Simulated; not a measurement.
# CH₄AsBS: single points with varied inputs

Aim: run CH₄AsBS under a spread of inputs, and see what each costs and gives.

Method: the settings change from run to run; program: unnamed code, Gaussian basis.

### Step 1. The geometry

The geometry comes from an earlier relaxation with PBE0-D4 in a triple-zeta def2 set; it is a stationary point, not always the lowest conformer.

SMILES `B1SC[AsH]1`, 8 atoms, charge 0, spin multiplicity 1.

Atoms are counted from 1 here; the program's logs count them from 0.

Bond lengths: B1–S2 1.769 Å, B1–As4 2.038 Å, B1–H5 1.189 Å, S2–C3 1.817 Å, C3–As4 2.008 Å, C3–H6 1.088 Å, C3–H7 1.089 Å, As4–H8 1.524 Å. Angles: S2–B1–As4 97.1°, S2–B1–H5 126.7°, As4–B1–H5 136.1°, B1–S2–C3 88.7°, S2–C3–As4 96.6°, S2–C3–H6 110.9°, S2–C3–H7 112.1°, As4–C3–H6 113.2°, As4–C3–H7 113.7°, H6–C3–H7 109.9°, B1–As4–C3 76.6°, B1–As4–H8 96.3°, C3–As4–H8 97.4°.

### Step 2. B97M-V/ANO-RCC-VTZP

This run has the search for lower states set to full.

The input, in.yaml:

```yaml
crystal:
  periodic: [false, false, false]
  atoms:
    - {symbol: B, position_ang: [-1.235020, 0.276415, -0.686153]}
    - {symbol: S, position_ang: [-0.252551, 1.528732, 0.086798]}
    - {symbol: C, position_ang: [1.030311, 0.278036, 0.389403]}
    - {symbol: As, position_ang: [0.183098, -1.187036, -0.690596]}
    - {symbol: H, position_ang: [-2.345093, 0.395222, -1.094865]}
    - {symbol: H, position_ang: [1.100275, 0.042665, 1.449673]}
    - {symbol: H, position_ang: [2.004114, 0.590811, 0.014479]}
    - {symbol: H, position_ang: [-0.393034, -1.981945, 0.475462]}
basis:
  gaussian: {orbitals: ANO-RCC-VTZP}
hamiltonian: {xc: {name: B97M-V}}
scf: {lower_state_search: full}
output: {forces: true}
```

Command:

```bash
dft run in.yaml --threads 2 --pin off --events-out ev --progress --plain --max-ram 4352MiB
```

Log (excerpt; [...] marks lines left out):

```text
Functional definition: B97M-V
  name "B97M-V"
  cite "Mardirossian & Head-Gordon, J. Chem. Phys. 142, 074111 (2015) doi:10.1063/1.4907719"
  cite "Becke, J. Chem. Phys. 107, 8554 (1997) doi:10.1063/1.475007"
  cite "Vydrov & Van Voorhis, J. Chem. Phys. 133, 244103 (2010) doi:10.1063/1.3521275"
  # Of w^i u^j: cxij and so on, Table III.
[...]
  gx(w, u) = cx00 + cx01*u + cx02*u^2 + (cx10 + cx11*u)*w
  gss(w, u) = css00 + css02*u^2 + css10*w + (css32*w^3 + css42*w^4)*u^2
  gos(w, u) = cos00 + cos01*u + cos03*u^3 + cos10*w + cos32*w^3*u^2
[...]
      + integral(e_c_pw_mod_opposite_spin*gos(b97_w_opposite, b97_u_opposite)) + vv10(b, c)
1487 factors; their error is unknown
[...]
mean field -74147.74489227 eV, -2724.8793656442 hartree, gradient 4.3e-5 eV, S^2 0.000000; 0 other end points of the search recorded, 0 dependent functions left out
[...]
reference -74147.74498013 eV, -2724.8793688732 hartree; 32, 32 occupied and 161, 161 virtual orbitals, 1487 factors
Total energy: -74147.74498013 eV, -2724.8793688732 hartree
Relativity: scalar
Atom 0 at    -1.235020     0.276415    -0.686153 Å, force    -0.025307    -0.050992    -0.017459 eV/Å
Atom 1 at    -0.252551     1.528732     0.086798 Å, force    -0.026273     0.022886    -0.016383 eV/Å
Atom 2 at     1.030311     0.278036     0.389403 Å, force     0.168053    -0.062392     0.092306 eV/Å
Atom 3 at     0.183098    -1.187036    -0.690596 Å, force    -0.070418     0.056312     0.045342 eV/Å
Atom 4 at    -2.345093     0.395222    -1.094865 Å, force     0.096543    -0.005665     0.034011 eV/Å
Atom 5 at     1.100275     0.042665     1.449673 Å, force     0.002350     0.057419    -0.188161 eV/Å
Atom 6 at     2.004114     0.590811     0.014479 Å, force    -0.164048    -0.041697     0.088037 eV/Å
Atom 7 at    -0.393034    -1.981945     0.475462 Å, force     0.019099     0.024129    -0.037691 eV/Å
Dipole moment:     0.156671    -0.060995     0.133992 e Å
```

It took 31 s on 2 threads of Arm Neoverse V1, shared host; peak memory 0.43 GiB.

Largest force 0.202 eV/Å, dipole 1.03 D.

### Step 3. RPBE/def2-SVP

This run has multiplicity 3, D3(BJ) with three-body dispersion, high accuracy.

in.yaml: that of step 2 with these lines changed.

```diff
@@ -12,5 +12,5 @@
 basis:
-  gaussian: {orbitals: ANO-RCC-VTZP}
-hamiltonian: {xc: {name: B97M-V}}
-scf: {lower_state_search: full}
-output: {forces: true}
+  gaussian: {orbitals: def2-SVP}
+magnetization: {spin_polarized: true, initial_magnetization: 2}
+hamiltonian: {xc: {name: RPBE}, dispersion: d3bjatm}
+accuracy: high
```

The command is unchanged.

Log (excerpt; [...] marks lines left out):

```text
Functional definition: RPBE
  name "RPBE"
  cite "Hammer, Hansen & Nørskov, Phys. Rev. B 59, 7413 (1999) doi:10.1103/PhysRevB.59.7413"
  cite "Perdew, Burke & Ernzerhof, Phys. Rev. Lett. 77, 3865 (1996) doi:10.1103/PhysRevLett.77.3865"
[...]
2161 factors; integrals over basis functions are off by at most 5.2e-9 eV
[...]
mean field -73435.53889313 eV, -2698.7062779264 hartree, gradient 6.7e-8 eV, S^2 2.006002; 8 other end points of the search recorded, 0 dependent functions left out
reference -73435.53889616 eV, -2698.7062780380 hartree; 33, 31 occupied and 65, 67 virtual orbitals, 2161 factors
Total energy: -73437.05824087 eV, -2698.7621129261 hartree
```

Wall time 12 s (2 threads of Arm Neoverse V1, shared host); peak memory 0.35 GiB.

⟨S²⟩ 2.006.

### Step 4. PBE0/ANO-RCC-VTZP

This run has relativity set to scalar, high accuracy.

in.yaml: that of step 3 with these lines changed.

```diff
@@ -12,5 +12,5 @@
 basis:
-  gaussian: {orbitals: def2-SVP}
-magnetization: {spin_polarized: true, initial_magnetization: 2}
-hamiltonian: {xc: {name: RPBE}, dispersion: d3bjatm}
+  gaussian: {orbitals: ANO-RCC-VTZP}
+hamiltonian: {xc: {name: PBE0}, pseudopotentials: {relativity: scalar}}
 accuracy: high
+output: {forces: true}
```

Same command.

Log (excerpt; [...] marks lines left out):

```text
Functional definition: PBE0
  name "PBE0"
  cite "Adamo & Barone, J. Chem. Phys. 110, 6158 (1999) doi:10.1063/1.478522"
  cite "Perdew, Burke & Ernzerhof, Phys. Rev. Lett. 77, 3865 (1996) doi:10.1103/PhysRevLett.77.3865"
  parent pbe
[...]
3637 factors; integrals over basis functions are off by at most 4.2e-9 eV
[...]
mean field -74151.32710367 eV, -2725.0110094853 hartree, gradient 2.0e-8 eV, S^2 0.000000; 0 other end points of the search recorded, 0 dependent functions left out
[...]
reference -74151.32710797 eV, -2725.0110096430 hartree; 32, 32 occupied and 161, 161 virtual orbitals, 3637 factors
Total energy: -74151.32710797 eV, -2725.0110096430 hartree
Relativity: scalar
Atom 0 at    -1.235020     0.276415    -0.686153 Å, force    -0.034949    -0.041106     0.000392 eV/Å
Atom 1 at    -0.252551     1.528732     0.086798 Å, force    -0.002049     0.070099     0.010174 eV/Å
Atom 2 at     1.030311     0.278036     0.389403 Å, force     0.047505    -0.023068     0.041989 eV/Å
Atom 3 at     0.183098    -1.187036    -0.690596 Å, force    -0.003446    -0.042416     0.001413 eV/Å
Atom 4 at    -2.345093     0.395222    -1.094865 Å, force     0.020042    -0.001751     0.003843 eV/Å
Atom 5 at     1.100275     0.042665     1.449673 Å, force    -0.007061     0.008196    -0.032098 eV/Å
Atom 6 at     2.004114     0.590811     0.014479 Å, force    -0.031327    -0.013180     0.004659 eV/Å
Atom 7 at    -0.393034    -1.981945     0.475462 Å, force     0.011285     0.043227    -0.030373 eV/Å
Dipole moment:     0.142454    -0.066021     0.143350 e Å
```

Run time: 5.5 min. Hardware: 2 threads of Arm Neoverse V1, shared host; peak memory 1.4 GiB.

Largest force 0.071 eV/Å, dipole 1.02 D.

### Step 5. wB97/def2-TZVPP

This run has density fitting with cc-pVTZ-jkfit, a grid of angular degree 11.

in.yaml: that of step 4 with these lines changed.

```diff
@@ -12,5 +12,4 @@
 basis:
-  gaussian: {orbitals: ANO-RCC-VTZP}
-hamiltonian: {xc: {name: PBE0}, pseudopotentials: {relativity: scalar}}
-accuracy: high
+  gaussian: {orbitals: def2-TZVPP, fitting: {mean_field: cc-pVTZ-jkfit}, final_grid: {core_spheres: 5, valence_spheres: 4, degree: 11}}
+hamiltonian: {xc: {name: wB97}}
 output: {forces: true}
```

The command is unchanged.

Log (excerpt; [...] marks lines left out):

```text
Functional definition: wB97
  name "wB97"
  cite "Chai & Head-Gordon, J. Chem. Phys. 128, 084106 (2008) doi:10.1063/1.2834918"
  cite "Becke, J. Chem. Phys. 107, 8554 (1997) doi:10.1063/1.475007"
[...]
  # The coefficients of nought are those of the uniform gas.
[...]
      + integral(e_c_pw_opposite_spin*poly(b97_u_opposite, 1, cos1, cos2, cos3, cos4))
606 factors; integrals over basis functions are off by at most 1.3e0 eV
606 factors; integrals over basis functions are off by at most 7.9e-6 eV
[...]
mean field -73459.79779656 eV, -2699.5977761842 hartree, gradient 4.9e-5 eV, S^2 0.000000; 0 other end points of the search recorded, 0 dependent functions left out
[...]
reference -73459.79779057 eV, -2699.5977759642 hartree; 32, 32 occupied and 176, 176 virtual orbitals, 606 factors
Total energy: -73459.79779057 eV, -2699.5977759642 hartree
Atom 0 at    -1.235020     0.276415    -0.686153 Å, force     0.143130    -0.024728     0.028769 eV/Å
Atom 1 at    -0.252551     1.528732     0.086798 Å, force     0.157030    -0.217097     0.030641 eV/Å
Atom 2 at     1.030311     0.278036     0.389403 Å, force    -0.185010    -0.021821    -0.164030 eV/Å
Atom 3 at     0.183098    -1.187036    -0.690596 Å, force    -0.075388     0.107931     0.310016 eV/Å
Atom 4 at    -2.345093     0.395222    -1.094865 Å, force    -0.028062    -0.002274     0.001817 eV/Å
Atom 5 at     1.100275     0.042665     1.449673 Å, force    -0.055248     0.007164    -0.068420 eV/Å
Atom 6 at     2.004114     0.590811     0.014479 Å, force    -0.032194     0.041092     0.025912 eV/Å
Atom 7 at    -0.393034    -1.981945     0.475462 Å, force     0.075743     0.109733    -0.164706 eV/Å
Dipole moment:     0.110523    -0.081464     0.145421 e Å
```

It took 3.6 s on 2 threads of Arm Neoverse V1, shared host; peak memory 0.44 GiB.

Largest force 0.337 eV/Å, dipole 0.96 D.

### Step 6. CAM-B3LYP/pcseg-2

Options: a grid of angular degree 23, D4 dispersion.

in.yaml: that of step 5 with these lines changed.

```diff
@@ -12,4 +12,4 @@
 basis:
-  gaussian: {orbitals: def2-TZVPP, fitting: {mean_field: cc-pVTZ-jkfit}, final_grid: {core_spheres: 5, valence_spheres: 4, degree: 11}}
-hamiltonian: {xc: {name: wB97}}
+  gaussian: {orbitals: pcseg-2, final_grid: {core_spheres: 8, valence_spheres: 7, degree: 23}}
+hamiltonian: {xc: {name: CAM-B3LYP}, dispersion: d4}
 output: {forces: true}
```

Same command.

Log (excerpt; [...] marks lines left out):

```text
Functional definition: CAM-B3LYP
  name "CAM-B3LYP"
  cite "Yanai, Tew & Handy, Chem. Phys. Lett. 393, 51 (2004) doi:10.1016/j.cplett.2004.06.011"
  cite "Iikura, Tsuneda, Yanai & Hirao, J. Chem. Phys. 115, 3540 (2001) doi:10.1063/1.1383587"
  cite "Becke, Phys. Rev. A 38, 3098 (1988) doi:10.1103/PhysRevA.38.3098"
  cite "Lee, Yang & Parr, Phys. Rev. B 37, 785 (1988) doi:10.1103/PhysRevB.37.785"
  cite "Vosko, Wilk & Nusair, Can. J. Phys. 58, 1200 (1980) doi:10.1139/p80-159"
[...]
  # Exact exchange under (alpha + beta erf(omega r))/r, Becke's under what is left of 1/r.
[...]
1200 factors; their error is unknown
283 factors; integrals over basis functions are off by at most 2.1e-5 eV
[...]
mean field -73460.02124731 eV, -2699.6059878479 hartree, gradient 3.5e-5 eV, S^2 0.000000; 0 other end points of the search recorded, 0 dependent functions left out
[...]
reference -73460.02138586 eV, -2699.6059929394 hartree; 32, 32 occupied and 161, 161 virtual orbitals, 1200 factors
Total energy: -73460.21230262 eV, -2699.6130090011 hartree
Atom 0 at    -1.235020     0.276415    -0.686153 Å, force    -0.097332     0.091352    -0.057101 eV/Å
Atom 1 at    -0.252551     1.528732     0.086798 Å, force    -0.141996     0.046143    -0.026538 eV/Å
Atom 2 at     1.030311     0.278036     0.389403 Å, force     0.195414    -0.044803     0.081763 eV/Å
Atom 3 at     0.183098    -1.187036    -0.690596 Å, force    -0.054673    -0.094701     0.092617 eV/Å
Atom 4 at    -2.345093     0.395222    -1.094865 Å, force     0.155976    -0.022675     0.063099 eV/Å
Atom 5 at     1.100275     0.042665     1.449673 Å, force     0.012671     0.025544    -0.129023 eV/Å
Atom 6 at     2.004114     0.590811     0.014479 Å, force    -0.110950    -0.042885     0.056526 eV/Å
Atom 7 at    -0.393034    -1.981945     0.475462 Å, force     0.040891     0.042026    -0.081344 eV/Å
Dipole moment:     0.119590    -0.067420     0.148588 e Å
```

Run time: 5.5 s. Hardware: 2 threads of Arm Neoverse V1, shared host; peak memory 0.55 GiB.

Largest force 0.217 eV/Å, dipole 0.97 D.

(Continued in part 2 of 2.)
